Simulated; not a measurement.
# HfO2: a point defect seen from the nuclei (Hf vacancy)

Aim: the field gradients and hyperfine parameters at and around a point defect: Hf vacancy in HfO2, cell charge -3. The cell is a supercell built from a computed entry of the Materials Project. Planned: a single point, then a relaxation, then a check of total_charge with ecutrho_ratio with n_extra_bands.

Program: an electronic-structure code. Level of theory: DFT, PBE, plane-wave PAW, default files, scalar-relativistic, as far as a step names no other. These are calculated values, not measurements.

**1. The starting structure**

The structure is cubic, space group Fm-3m (No. 225). Conventional cell: a = 10.064 Å, b = 10.064 Å, c = 10.064 Å, α = 90.00°, β = 90.00°, γ = 90.00°. Around Hf (site symmetry mmm) lie 8 O at 2.18 Å. Hf (site symmetry m-3m) is surrounded by 8 O at 2.18 Å. Around O (site symmetry 3m) lie 4 Hf at 2.18 Å. Around O (site symmetry 3m) lie 3 Hf at 2.18 Å.

Structure file:

```
CELL_PARAMETERS angstrom
0.00000 5.03216 5.03216
5.03216 0.00000 5.03216
5.03216 5.03216 0.00000
ATOMIC_POSITIONS crystal
Hf 0.00000 0.00000 0.50000
Hf 0.00000 0.50000 0.00000
Hf 0.00000 0.50000 0.50000
Hf 0.50000 0.00000 0.00000
Hf 0.50000 0.00000 0.50000
Hf 0.50000 0.50000 0.00000
Hf 0.50000 0.50000 0.50000
O 0.37500 0.37500 0.37500
O 0.37500 0.37500 0.87500
O 0.37500 0.87500 0.37500
O 0.37500 0.87500 0.87500
O 0.87500 0.37500 0.37500
O 0.87500 0.37500 0.87500
O 0.87500 0.87500 0.37500
O 0.87500 0.87500 0.87500
O 0.12500 0.12500 0.12500
O 0.12500 0.12500 0.62500
O 0.12500 0.62500 0.12500
O 0.12500 0.62500 0.62500
O 0.62500 0.12500 0.12500
O 0.62500 0.12500 0.62500
O 0.62500 0.62500 0.12500
O 0.62500 0.62500 0.62500
```

The vacant site is at (0.000, 0.000, 0.000) in fractional coordinates of the input's cell.

**2. Gradients at the starting positions**

input.yaml reads:

```yaml
crystal:
  lattice:
    - [0.0, 5.03215922, 5.03215922]
    - [5.03215922, 0.0, 5.03215922]
    - [5.03215922, 5.03215922, 0.0]
  atoms:
    - { symbol: Hf, position: [0.0, 0.0, 0.5] }
    - { symbol: Hf, position: [0.0, 0.5, 0.0] }
    - { symbol: Hf, position: [0.0, 0.5, 0.5] }
    - { symbol: Hf, position: [0.5, 0.0, 0.0] }
    - { symbol: Hf, position: [0.5, 0.0, 0.5] }
    - { symbol: Hf, position: [0.5, 0.5, 0.0] }
    - { symbol: Hf, position: [0.5, 0.5, 0.5] }
    - { symbol: O, position: [0.375, 0.375, 0.375] }
    - { symbol: O, position: [0.375, 0.375, 0.875] }
    - { symbol: O, position: [0.375, 0.875, 0.375] }
    - { symbol: O, position: [0.375, 0.875, 0.875], spin: 0.5 }
    - { symbol: O, position: [0.875, 0.375, 0.375] }
    - { symbol: O, position: [0.875, 0.375, 0.875], spin: 0.5 }
    - { symbol: O, position: [0.875, 0.875, 0.375], spin: 0.5 }
    - { symbol: O, position: [0.875, 0.875, 0.875], spin: 0.5 }
    - { symbol: O, position: [0.125, 0.125, 0.125], spin: 0.5 }
    - { symbol: O, position: [0.125, 0.125, 0.625], spin: 0.5 }
    - { symbol: O, position: [0.125, 0.625, 0.125], spin: 0.5 }
    - { symbol: O, position: [0.125, 0.625, 0.625] }
    - { symbol: O, position: [0.625, 0.125, 0.125], spin: 0.5 }
    - { symbol: O, position: [0.625, 0.125, 0.625] }
    - { symbol: O, position: [0.625, 0.625, 0.125] }
    - { symbol: O, position: [0.625, 0.625, 0.625] }
magnetization:
  spin_polarized: true
total_charge: -3
kpoints:
  mp_grid: { grid: [3, 3, 3] }
scf:
  occupations: { method: fermi_dirac, width: 0.01 }
hamiltonian:
  xc: pbe
  pseudopotentials: { kind: paw }
output:
  forces: true
  stress: true
  populations: true
  efg:
    quadrupole_moments_barn: { Hf: 3.365, O: -0.02558 }
    contact_densities: true
```

The run is started by

```
dft run input.yaml --threads 1 --pin off --max-ram 3072MiB --backend cpu --events-out ev --progress --plain --runs-dir out
```

Log:

```text
Warning: RAYON_NUM_THREADS=1 ignored (pool sized by the plan → 1); use --threads N
Hf: output.efg is read without spin–orbit coupling, which moves field gradients at and beside such atoms by some per cent and up to a factor of two; PAW files take it under magnetization.noncollinear and magnetization.spin_orbit
Engine: dft, x86_64-unknown-linux-gnu
Pseudopotentials: kind: paw
Pseudopotential: Hf, paw, valence charge 26, recommended cutoff 420 eV (normal), Hf.paw
Pseudopotential: O, paw, valence charge 6, recommended cutoff 420 eV (normal), O.paw
Functional definition: PBE
  parameter kappa = 0.804
  parameter beta = 0.06672455060314922
  exchange = pbe_x(kappa = kappa, mu = beta*pi^2/3)
  correlation = pbe_c(beta = beta)
Crystal: 23 atoms, lattice volume = 254.855 Å³
Basis set: ecut = 420 eV, 4957 PW (Γ), exchange–correlation on 96×96×96 points (8 copies of the dense FFT grid, shifted against one another)
Bands: 171, of which v1, the nominal top of the filled ones, is band 141 counted from 1 (140 counted from 0)
Symmetry: 48 space group operations
Space group: Fm-3m (ITA 225), of the structure as read, at distance tolerance 6.3e-5 Å
Magnetic group: BNS 225.116 (UNI 1618), of the structure as read, at distance tolerance 6.3e-5 Å
k-points: 4 of 27
Non-local potential: Hf, projectors of the file, l = 0: 3, l = 1: 2, l = 2: 2, l = 3: 3
Non-local potential: O, projectors of the file, l = 0: 2, l = 1: 2, l = 2: 1
PAW form: soft (Blöchl's): semilocal exchange-correlation on the pseudo side does not see the compensation charge
PAW one-centre angular grid: Hf, 590 points (default); XC on 64 Gauss nodes
PAW one-centre angular grid: O, 110 points (default); XC on 64 Gauss nodes
Initial density: superposition of atomic densities (chi_scale 0.1, normalization cell, long waves kept (reshape's long-wave potential 0.17 eV rms))
Starting moments: Σ|m| = 4 μB on 8 of 23 sites
Initial wavefunctions: pseudopotential atomic-orbital guess
Functional: x = pbe(κ = 0.804, μ = 0.2195149727645171), c = pbe(β = 0.06672455060314922)
SCF iter   1: F=—  HF=-119103.131580 eV  |F-HF|=—  |Δ(HF+E_count)|=         —  Δρ=5.68e-2 (↑5.68e-2 ↓3.79e-2)  dr2=2.01e1  dr2_m=6.97e-1  M=0.992 μB ∫|m|=1.497 μB  β_m=0.30  ethr=3.10e-3  ⟨swp⟩=6.0  Hψ=4205  notcnv=0  defer=82
Mixer restart at iter 1: flushing history
preconditioner: auto → Kerker (q_TF=auto, 2.773 Å⁻¹)  [metal: Δε(μ)=0.010 eV  Ē_g=18.052 eV  σ=0.010 eV  W_gap=0.24  n_scr=88 (ndim 8)  ℏωp=38.0 eV  f_vac=0.024  D(μ)=31.33/eV (n_scr^D=458)]
spin=Collinear: Kerker preconditioning applied to the charge; magnetization (m = ρ↑ − ρ↓) channel mixes plain (no charge-response kernel on spin).
SCF iter   2: F=—  HF=-119100.365052 eV  |F-HF|=—  |Δ(HF+E_count)|=    2.77e0  Δρ=3.46e-2 (↑3.46e-2 ↓2.50e-2)  dr2=6.82e0  dr2_m=6.00e-1  M=0.501 μB ∫|m|=0.903 μB  β_m=0.47  ethr=3.10e-3  ⟨swp⟩=2.0  Hψ=1731  notcnv=0  defer=175
SCF iter   3: F=—  HF=-119106.753152 eV  |F-HF|=—  |Δ(HF+E_count)|=    6.39e0  Δρ=1.67e-2 (↑1.07e-2 ↓1.67e-2)  dr2=1.70e0  dr2_m=8.01e-2  M=0.481 μB ∫|m|=0.659 μB  β_m=0.70  ethr=2.43e-3  ⟨swp⟩=2.0  Hψ=1639  notcnv=0  defer=190
SCF iter   4: F=—  HF=-119110.573758 eV  |F-HF|=—  |Δ(HF+E_count)|=    3.82e0  Δρ=7.42e-3 (↑5.80e-3 ↓7.42e-3)  dr2=4.54e-1  dr2_m=1.61e-2  M=0.481 μB ∫|m|=0.607 μB  β_m=0.62  ethr=6.04e-4  ⟨swp⟩=2.2  Hψ=2478  notcnv=0  defer=189
SCF iter   5: F=—  HF=-119110.474935 eV  |F-HF|=—  |Δ(HF+E_count)|=   9.88e-2  Δρ=3.91e-3 (↑3.87e-3 ↓3.91e-3)  dr2=1.48e-1  dr2_m=5.33e-3  M=0.481 μB ∫|m|=0.583 μB  β_m=0.81  ethr=1.62e-4  ⟨swp⟩=2.0  Hψ=2235  notcnv=0  defer=189
SCF iter   6: F=—  HF=-119110.477657 eV  |F-HF|=—  |Δ(HF+E_count)|=   2.72e-3  Δρ=2.21e-3 (↑1.37e-3 ↓2.21e-3)  dr2=2.32e-2  dr2_m=1.97e-3  M=0.481 μB ∫|m|=0.533 μB  β_m=0.81  ethr=5.26e-5  ⟨swp⟩=2.0  Hψ=2030  notcnv=0  defer=189
SCF iter   7: F=—  HF=-119110.515762 eV  |F-HF|=—  |Δ(HF+E_count)|=   3.81e-2  Δρ=1.23e-3 (↑6.68e-4 ↓1.23e-3)  dr2=8.01e-3  dr2_m=9.44e-4  M=0.481 μB ∫|m|=0.533 μB  β_m=0.91  ethr=8.26e-6  ⟨swp⟩=2.6  Hψ=2132  notcnv=0  defer=190
SCF iter   8: F=—  HF=-119110.521128 eV  |F-HF|=—  |Δ(HF+E_count)|=   5.37e-3  Δρ=6.33e-4 (↑4.78e-4 ↓6.33e-4)  dr2=3.17e-3  dr2_m=1.20e-4  M=0.481 μB ∫|m|=0.540 μB  β_m=0.83  ethr=2.85e-6  ⟨swp⟩=2.0  Hψ=2229  notcnv=0  defer=190
SCF iter   9: F=—  HF=-119110.521555 eV  |F-HF|=—  |Δ(HF+E_count)|=   4.27e-4  Δρ=1.47e-4 (↑1.31e-4 ↓1.47e-4)  dr2=3.36e-4  dr2_m=4.85e-6  M=0.481 μB ∫|m|=0.543 μB  β_m=0.80  ethr=1.13e-6  ⟨swp⟩=2.0  Hψ=2546  notcnv=0  defer=190
SCF iter  10: F=—  HF=-119110.521553 eV  |F-HF|=—  |Δ(HF+E_count)|=   2.09e-6  Δρ=9.07e-5 (↑7.98e-5 ↓9.07e-5)  dr2=1.49e-4  dr2_m=1.08e-6  M=0.481 μB ∫|m|=0.545 μB  β_m=0.82  ethr=1.20e-7  ⟨swp⟩=3.0  Hψ=2497  notcnv=0  defer=190
SCF iter  11: F=—  HF=-119110.521557 eV  |F-HF|=—  |Δ(HF+E_count)|=   4.09e-6  Δρ=3.13e-5 (↑3.10e-5 ↓3.13e-5)  dr2=3.61e-5  dr2_m=8.20e-8  M=0.481 μB ∫|m|=0.546 μB  β_m=0.91  ethr=5.30e-8  ⟨swp⟩=2.0  Hψ=2359  notcnv=0  defer=190
SCF iter  12: F=—  HF=-119110.519959 eV  |F-HF|=—  |Δ(HF+E_count)|=   1.60e-3  Δρ=2.05e-5 (↑2.05e-5 ↓1.93e-5)  dr2=1.29e-5  dr2_m=7.00e-8  M=0.481 μB ∫|m|=0.546 μB  β_m=0.95  ethr=1.29e-8  ⟨swp⟩=2.0  Hψ=2483  notcnv=0  defer=190
SCF iter  13: F=—  HF=-119110.519961 eV  |F-HF|=—  |Δ(HF+E_count)|=   1.80e-6  Δρ=1.10e-5 (↑1.06e-5 ↓1.10e-5)  dr2=1.77e-6  dr2_m=4.45e-9  M=0.481 μB ∫|m|=0.545 μB  β_m=0.78  ethr=4.58e-9  ⟨swp⟩=2.0  Hψ=2491  notcnv=0  defer=190
SCF iter  14: F=—  HF=-119110.519959 eV  |F-HF|=—  |Δ(HF+E_count)|=   1.96e-6  Δρ=5.95e-6 (↑5.95e-6 ↓5.91e-6)  dr2=4.90e-7  dr2_m=5.42e-9  M=0.481 μB ∫|m|=0.545 μB  β_m=0.81  ethr=6.31e-10  ⟨swp⟩=2.8  Hψ=2543  notcnv=0  defer=190
SCF iter  15: F=—  HF=-119110.519960 eV  |F-HF|=—  |Δ(HF+E_count)|=   2.69e-7  Δρ=2.50e-6 (↑2.50e-6 ↓2.46e-6)  dr2=1.03e-7  dr2_m=1.10e-10  M=0.481 μB ∫|m|=0.545 μB  β_m=0.90  ethr=1.74e-10  ⟨swp⟩=2.0  Hψ=2144  notcnv=0  defer=190
SCF iter  16: F=-119110.519960 eV  HF=-119110.519960 eV  |F-HF|=7.16e-9  |Δ(HF+E_count)|=   9.73e-8  Δρ=1.28e-6 (↑1.23e-6 ↓1.28e-6)  dr2=2.53e-8  dr2_m=2.35e-11  M=0.481 μB ∫|m|=0.545 μB  ethr=3.56e-11  ⟨swp⟩=9.0  Hψ=6395  notcnv=0
SCF 1 converged in 16 iterations: F = -119110.519960 eV  dr2 = 2.53e-8
SCF converged after 16 iterations
Magnetization: 0.4813 μB (140.7406 up, 140.2594 down)
Absolute magnetization: 0.5477 μB (∫|ρ↑−ρ↓|, with the PAW one-centre terms)
Spin contamination: 0.0009 ħ² per cell (⟨S²⟩ above its minimum at these occupations)
Per-site moments (μB) at R_I (Å): [(-0.001760613445460827, 0.8988329048341674), (-0.0017606134454604835, 0.8988329048341674), (-0.001760613445460401, 0.8988329048341676), (-0.0017606134454607539, 0.8988329048341674), (-0.001760613445460795, 0.8988329048341676), (-0.0017606134454602937, 0.8988329048341676), (0.0014869777858029867, 0.8988329048341676), (0.007811496953477816, 0.8988329048341676), (0.007811496953477837, 0.8988329048341676), (0.00781149695347797, 0.8988329048341676), (0.05133801604927889, 0.8988329048341674), (0.0078114969534778455, 0.8988329048341676), (0.05133801604927889, 0.8988329048341674), (0.05133801604927885, 0.8988329048341674), (0.05133801604927887, 0.8988329048341676), (0.05133801604927881, 0.8988329048341676), (0.05133801604927878, 0.8988329048341676), (0.051338016049278776, 0.8988329048341676), (0.007811496953477794, 0.8988329048341676), (0.051338016049278797, 0.8988329048341676), (0.007811496953477871, 0.8988329048341676), (0.007811496953477793, 0.8988329048341676), (0.007811496953477752, 0.8988329048341676)]
Free energy (F): -119110.519960 eV
Harris-Foulkes:  -119110.519960 eV  (|F-HF|=7.16e-9)
Internal energy: -119110.515189 eV  (E = F + TS)
E sigma→0 (E₀):  -119110.517574 eV
Entropy (-TS):   -0.004771 eV (-0.207 meV/atom)
Fermi energy:    14.688814 eV
--- Per-component energies (eV) ---
[... 15 lines left out ...]
--- Forces (eV/Å), atoms counted from 1 ---
  atom   1  Hf     0.00000000    -0.00000000    -0.00000000
  atom   2  Hf     0.00000000    -0.00000000    -0.00000000
  atom   3  Hf     0.00000000    -0.00000000    -0.00000000
  atom   4  Hf     0.00000000    -0.00000000    -0.00000000
  atom   5  Hf     0.00000000    -0.00000000     0.00000000
  atom   6  Hf     0.00000000    -0.00000000    -0.00000000
[... 17 lines left out ...]
  max |Σ_I F_I| component: 1.44e-15 eV/Å
--- Stress (GPa, compression-positive) ---
       -0.799250      -0.000000       0.000000
        0.000000      -0.799250       0.000000
        0.000000      -0.000000      -0.799250
  P = ⅓ Tr σ = -0.7993 GPa (-7.993 kbar)
--- PAW observables at the nuclei: V_zz in 10²¹ V/m², potentials from the cell's mean, atoms counted from 1 ---
  atom   1  Hf V_zz =   +10.157540   η = 0.9153   by run symmetry: allowed   C_q = +826.4716 MHz
            electrostatic potential = -14178.977403 V   contact ρ = 7528580.410148 e/Å³   contact ρ_s (e/Å³): all electrons -0.134964, valence -0.134514
  atom   2  Hf V_zz =   +10.157540   η = 0.9153   by run symmetry: allowed   C_q = +826.4716 MHz
            electrostatic potential = -14178.977403 V   contact ρ = 7528580.410148 e/Å³   contact ρ_s (e/Å³): all electrons -0.134964, valence -0.134514
  atom   3  Hf V_zz =   +10.157540   η = 0.9153   by run symmetry: allowed   C_q = +826.4716 MHz
            electrostatic potential = -14178.977403 V   contact ρ = 7528580.410148 e/Å³   contact ρ_s (e/Å³): all electrons -0.134964, valence -0.134514
  atom   4  Hf V_zz =   +10.157540   η = 0.9153   by run symmetry: allowed   C_q = +826.4716 MHz
            electrostatic potential = -14178.977403 V   contact ρ = 7528580.410148 e/Å³   contact ρ_s (e/Å³): all electrons -0.134964, valence -0.134514
  atom   5  Hf V_zz =   +10.157540   η = 0.9153   by run symmetry: allowed   C_q = +826.4716 MHz
            electrostatic potential = -14178.977403 V   contact ρ = 7528580.410148 e/Å³   contact ρ_s (e/Å³): all electrons -0.134964, valence -0.134514
  atom   6  Hf V_zz =   +10.157540   η = 0.9153   by run symmetry: allowed   C_q = +826.4716 MHz
            electrostatic potential = -14178.977403 V   contact ρ = 7528580.410148 e/Å³   contact ρ_s (e/Å³): all electrons -0.134964, valence -0.134514
  atom   7  Hf V_zz =    -0.000000   η = 0.0000   by run symmetry: forbidden   C_q = -0.0000 MHz
            electrostatic potential = -14178.275341 V   contact ρ = 7528585.571360 e/Å³   contact ρ_s (e/Å³): all electrons -0.211117, valence -0.207718
  atom   8  O  V_zz =    +0.359691   η = 0.0000   by run symmetry: allowed   C_q = -0.2225 MHz
            electrostatic potential = -629.742069 V   contact ρ = 2156.327750 e/Å³   contact ρ_s (e/Å³): all electrons +0.030250, valence +0.041227
  atom   9  O  V_zz =    +0.359691   η = 0.0000   by run symmetry: allowed   C_q = -0.2225 MHz
            electrostatic potential = -629.742069 V   contact ρ = 2156.327750 e/Å³   contact ρ_s (e/Å³): all electrons +0.030250, valence +0.041227
  atom  10  O  V_zz =    +0.359691   η = 0.0000   by run symmetry: allowed   C_q = -0.2225 MHz
            electrostatic potential = -629.742069 V   contact ρ = 2156.327750 e/Å³   contact ρ_s (e/Å³): all electrons +0.030250, valence +0.041227
  atom  11  O  V_zz =    +0.209885   η = 0.0000   by run symmetry: allowed   C_q = -0.1298 MHz
            electrostatic potential = -630.881642 V   contact ρ = 2158.040499 e/Å³   contact ρ_s (e/Å³): all electrons +0.106391, valence +0.176857
  atom  12  O  V_zz =    +0.359691   η = 0.0000   by run symmetry: allowed   C_q = -0.2225 MHz
            electrostatic potential = -629.742069 V   contact ρ = 2156.327750 e/Å³   contact ρ_s (e/Å³): all electrons +0.030250, valence +0.041227
  atom  13  O  V_zz =    +0.209885   η = 0.0000   by run symmetry: allowed   C_q = -0.1298 MHz
            electrostatic potential = -630.881642 V   contact ρ = 2158.040499 e/Å³   contact ρ_s (e/Å³): all electrons +0.106391, valence +0.176857
  atom  14  O  V_zz =    +0.209885   η = 0.0000   by run symmetry: allowed   C_q = -0.1298 MHz
            electrostatic potential = -630.881642 V   contact ρ = 2158.040499 e/Å³   contact ρ_s (e/Å³): all electrons +0.106391, valence +0.176857
  atom  15  O  V_zz =    +0.209885   η = 0.0000   by run symmetry: allowed   C_q = -0.1298 MHz
            electrostatic potential = -630.881642 V   contact ρ = 2158.040499 e/Å³   contact ρ_s (e/Å³): all electrons +0.106391, valence +0.176857
  atom  16  O  V_zz =    +0.209885   η = 0.0000   by run symmetry: allowed   C_q = -0.1298 MHz
            electrostatic potential = -630.881642 V   contact ρ = 2158.040499 e/Å³   contact ρ_s (e/Å³): all electrons +0.106391, valence +0.176857
  atom  17  O  V_zz =    +0.209885   η = 0.0000   by run symmetry: allowed   C_q = -0.1298 MHz
            electrostatic potential = -630.881642 V   contact ρ = 2158.040499 e/Å³   contact ρ_s (e/Å³): all electrons +0.106391, valence +0.176857
  atom  18  O  V_zz =    +0.209885   η = 0.0000   by run symmetry: allowed   C_q = -0.1298 MHz
            electrostatic potential = -630.881642 V   contact ρ = 2158.040499 e/Å³   contact ρ_s (e/Å³): all electrons +0.106391, valence +0.176857
  atom  19  O  V_zz =    +0.359691   η = 0.0000   by run symmetry: allowed   C_q = -0.2225 MHz
            electrostatic potential = -629.742069 V   contact ρ = 2156.327750 e/Å³   contact ρ_s (e/Å³): all electrons +0.030250, valence +0.041227
  atom  20  O  V_zz =    +0.209885   η = 0.0000   by run symmetry: allowed   C_q = -0.1298 MHz
            electrostatic potential = -630.881642 V   contact ρ = 2158.040499 e/Å³   contact ρ_s (e/Å³): all electrons +0.106391, valence +0.176857
  atom  21  O  V_zz =    +0.359691   η = 0.0000   by run symmetry: allowed   C_q = -0.2225 MHz
            electrostatic potential = -629.742069 V   contact ρ = 2156.327750 e/Å³   contact ρ_s (e/Å³): all electrons +0.030250, valence +0.041227
  atom  22  O  V_zz =    +0.359691   η = 0.0000   by run symmetry: allowed   C_q = -0.2225 MHz
            electrostatic potential = -629.742069 V   contact ρ = 2156.327750 e/Å³   contact ρ_s (e/Å³): all electrons +0.030250, valence +0.041227
  atom  23  O  V_zz =    +0.359691   η = 0.0000   by run symmetry: allowed   C_q = -0.2225 MHz
            electrostatic potential = -629.742069 V   contact ρ = 2156.327750 e/Å³   contact ρ_s (e/Å³): all electrons +0.030250, valence +0.041227
--- Band table (eV; the first three rows and the last of 8) ---
  k-point 0 ↑: bands = ["-47.4289", "-46.7228", "-46.7121", "-46.7121", "-46.7121", "-46.7068", "-46.7068", "-16.2684", "-16.2684", "-16.2684", "-15.7590", "-15.6811", "-15.6811", "-15.6811", "-15.5521", "-15.5521", "-15.5521", "-15.4843", "-15.4843", "-15.4843", "-15.3182", "-15.3182", "-15.2871", "-15.2871", "-15.2871", "-15.2410", "-15.2410", "-15.2410", "-4.8251", "-3.7336", "-3.7336", "-3.7336", "-2.8753", "-2.8753", "-2.8753", "-2.6259", "-2.5704", "-2.0404", "-2.0404", "-2.0404", "-1.4988", "-1.4988", "-1.4988", "-0.9741", "2.7631", "2.7631", "2.7631", "2.7707", "2.7707", "2.7707", "2.8020", "3.4283", "3.4283", "3.4371", "3.4371", "3.4371", "3.4392", "3.4392", "3.4392", "3.4575", "3.4575", "3.4575", "3.4618", "3.4618", "3.4618", "3.4696", "3.4696", "3.4741", "3.4741", "3.4741", "3.4743", "3.4743", "3.4743", "3.4857", "3.4857", "3.4857", "3.4941", "3.5025", "3.5025", "3.5025", "3.5049", "3.5049", "3.5056", "3.5056", "3.5056", "3.5092", "3.5315", "3.5315", "3.5315", "3.5484", "3.5484", "3.5484", "3.6955", "7.6026", "7.6026", "7.7762", "8.5975", "8.5975", "8.5975", "9.7425", "9.7425", "9.7425", "10.4717", "10.4717", "10.5496", "10.5496", "10.5496", "10.6513", "10.6513", "10.6513", "10.6878", "10.6878", "10.6878", "11.2741", "11.2741", "11.2741", "11.5795", "11.7770", "11.7770", "11.7770", "12.0201", "12.3109", "12.3109", "12.6731", "12.6731", "12.6731", "12.8330", "12.8330", "12.8330", "12.9642", "12.9642", "12.9642", "13.9171", "13.9171", "13.9171", "14.2276", "14.2276", "14.2276", "14.6146", "14.6146", "15.0294", "17.8351", "17.8351", "18.1831", "18.1831", "18.3205", "18.8953", "18.8953", "18.8953", "19.1203", "19.1203", "19.1203", "19.3144", "19.3144", "19.8179", "20.3139", "20.8864", "20.8864", "20.8864", "21.5588", "21.8625", "21.8625", "21.8625", "22.5850", "22.5850", "22.5850", "23.0842", "23.0842", "23.0842", "23.1733", "23.6055"]
[... 3 lines left out ...]
--- Löwdin populations: 23 sites ---
  site symbol       q [e]    m [muB]
[... 23 lines left out ...]
  spilling = 0.002923 (of n_electrons = 281.000000)
```

Wall time 34 s (1 thread of an x86-64 CPU, shared host); peak memory 0.94 GiB.

The run ends with no gap over 0.1 eV on the mesh, largest force 1.945 eV/Å, pressure -0.8 GPa, net moment 0.48 μB.

The printed gradients, by site:

```
site              atoms  distance from the defect (Å)  V_zz (10²¹ V/m²)     η     C_Q (MHz)  m (μB)  B_c (T)
 O11  11, 13, 14, 15, …                          2.18              0.21  0.00  -0.130 (¹⁷O)    0.05      0.8
 Hf1      1, 2, 3, 4, …                          3.56             10.16  0.92   826 (¹⁷⁷Hf)    0.00     -1.0
  O8    8, 9, 10, 12, …                          4.17              0.36  0.00  -0.222 (¹⁷O)    0.01      0.2
 Hf7                  7                          5.03              0.00     –     0 (¹⁷⁷Hf)    0.00     -1.6
```

Conventions: |V_zz| ≥ |V_yy| ≥ |V_xx|, η = (V_xx − V_yy)/V_zz, C_Q = eQV_zz/h. Q values from Pyykkö, Mol. Phys. 116, 1328 (2018).

B_c = (2μ₀/3) μB (ρ↑ − ρ↓) at the nucleus, 7.77 T per e/Å³, positive along the run's up direction; orbital and dipolar fields are not in it. One atom of each site is listed; partners with reversed moments have reversed fields.

Direction of the V_zz axis (Cartesian unit vector):

```
site  atom     x      y      z
  O8     8  0.58   0.58   0.58
 O11    11  0.58  -0.58  -0.58
```

(Part 1 of 4 ends here.)
